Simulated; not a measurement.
Runs of the program on TaF3. It takes space group Pm-3m (No. 221, cubic). The conventional cell has a = 3.901 Å, b = 3.901 Å, c = 3.901 Å, α = 90.00°, β = 90.00°, γ = 90.00°. Ta (site symmetry m-3m) is surrounded by 6 F at 1.95 Å. F (site symmetry 4/mmm) is surrounded by 2 Ta at 1.95 Å.

```tsv
level	U	hubbard projectors	double counting	gap on the mesh (eV)	pressure (GPa)	relaxed volume (Å³/atom)
PBE+U	Ta d U = 8 eV	ortho-atomic (the default)	fll (the default)	none	0.0	18.23
PBE+U	Ta d U = 2 eV	ortho-atomic (the default)	fll (the default)	none	0.0	(c)
PBE+U	Ta d U = 1 eV	ortho-atomic (the default)	fll (the default)	none	0.0	17.62
PBE+U	Ta d U = 6 eV	ortho-atomic (the default)	fll (the default)	none	0.0	18.03
PBE+U	Ta d U = 5 eV	ortho-atomic (the default)	fll (the default)	none	0.0	17.94
PBE+U	Ta d U = 4 eV	ortho-atomic (the default)	fll (the default)	none	0.0	(a)
PBE+U	Ta d U = 3 eV	ortho-atomic (the default)	fll (the default)	none	0.0	17.78
PBE	-	-	-	none	0.0	(b)
```

Alike in all rows: task relaxation of cell and atoms; potentials or basis built-in PAW; no spin polarisation; cell relaxed; k mesh 7 × 7 × 7; cutoff (eV) 420; smearing fermi-dirac 0.05 eV.

Task: Estimate the missing entries.

Result: (a) 17.86; (b) 17.55; (c) 17.70.

Caveats: the volume moved by over 15 %; the plane-wave basis is chosen anew once the cell has moved, so the energies of steps on either side of that aren't comparable; U without spin polarisation on a metal has little footing (some runs); the electronic state changed during the relaxation (some runs).

A k mesh can miss the band edges, and the runs leave out spin-orbit coupling on Ta.

A gap of «none» marks a metal or a gap under the smearing width.

Wall times with 4 atoms in the input: PBE cell relaxation, 10 s; PBE+U cell relaxation (7 runs), 13 to 14 s each. They ran on 2 threads of Arm Neoverse V1. Launch command: `dft run input.yaml --threads 2 --pin off --max-ram 5632MiB --backend cpu --events-out ev --progress --plain --runs-dir out`. The times give a sense of scale, and aren't a controlled comparison. The hosts were shared, and the program was a development build.
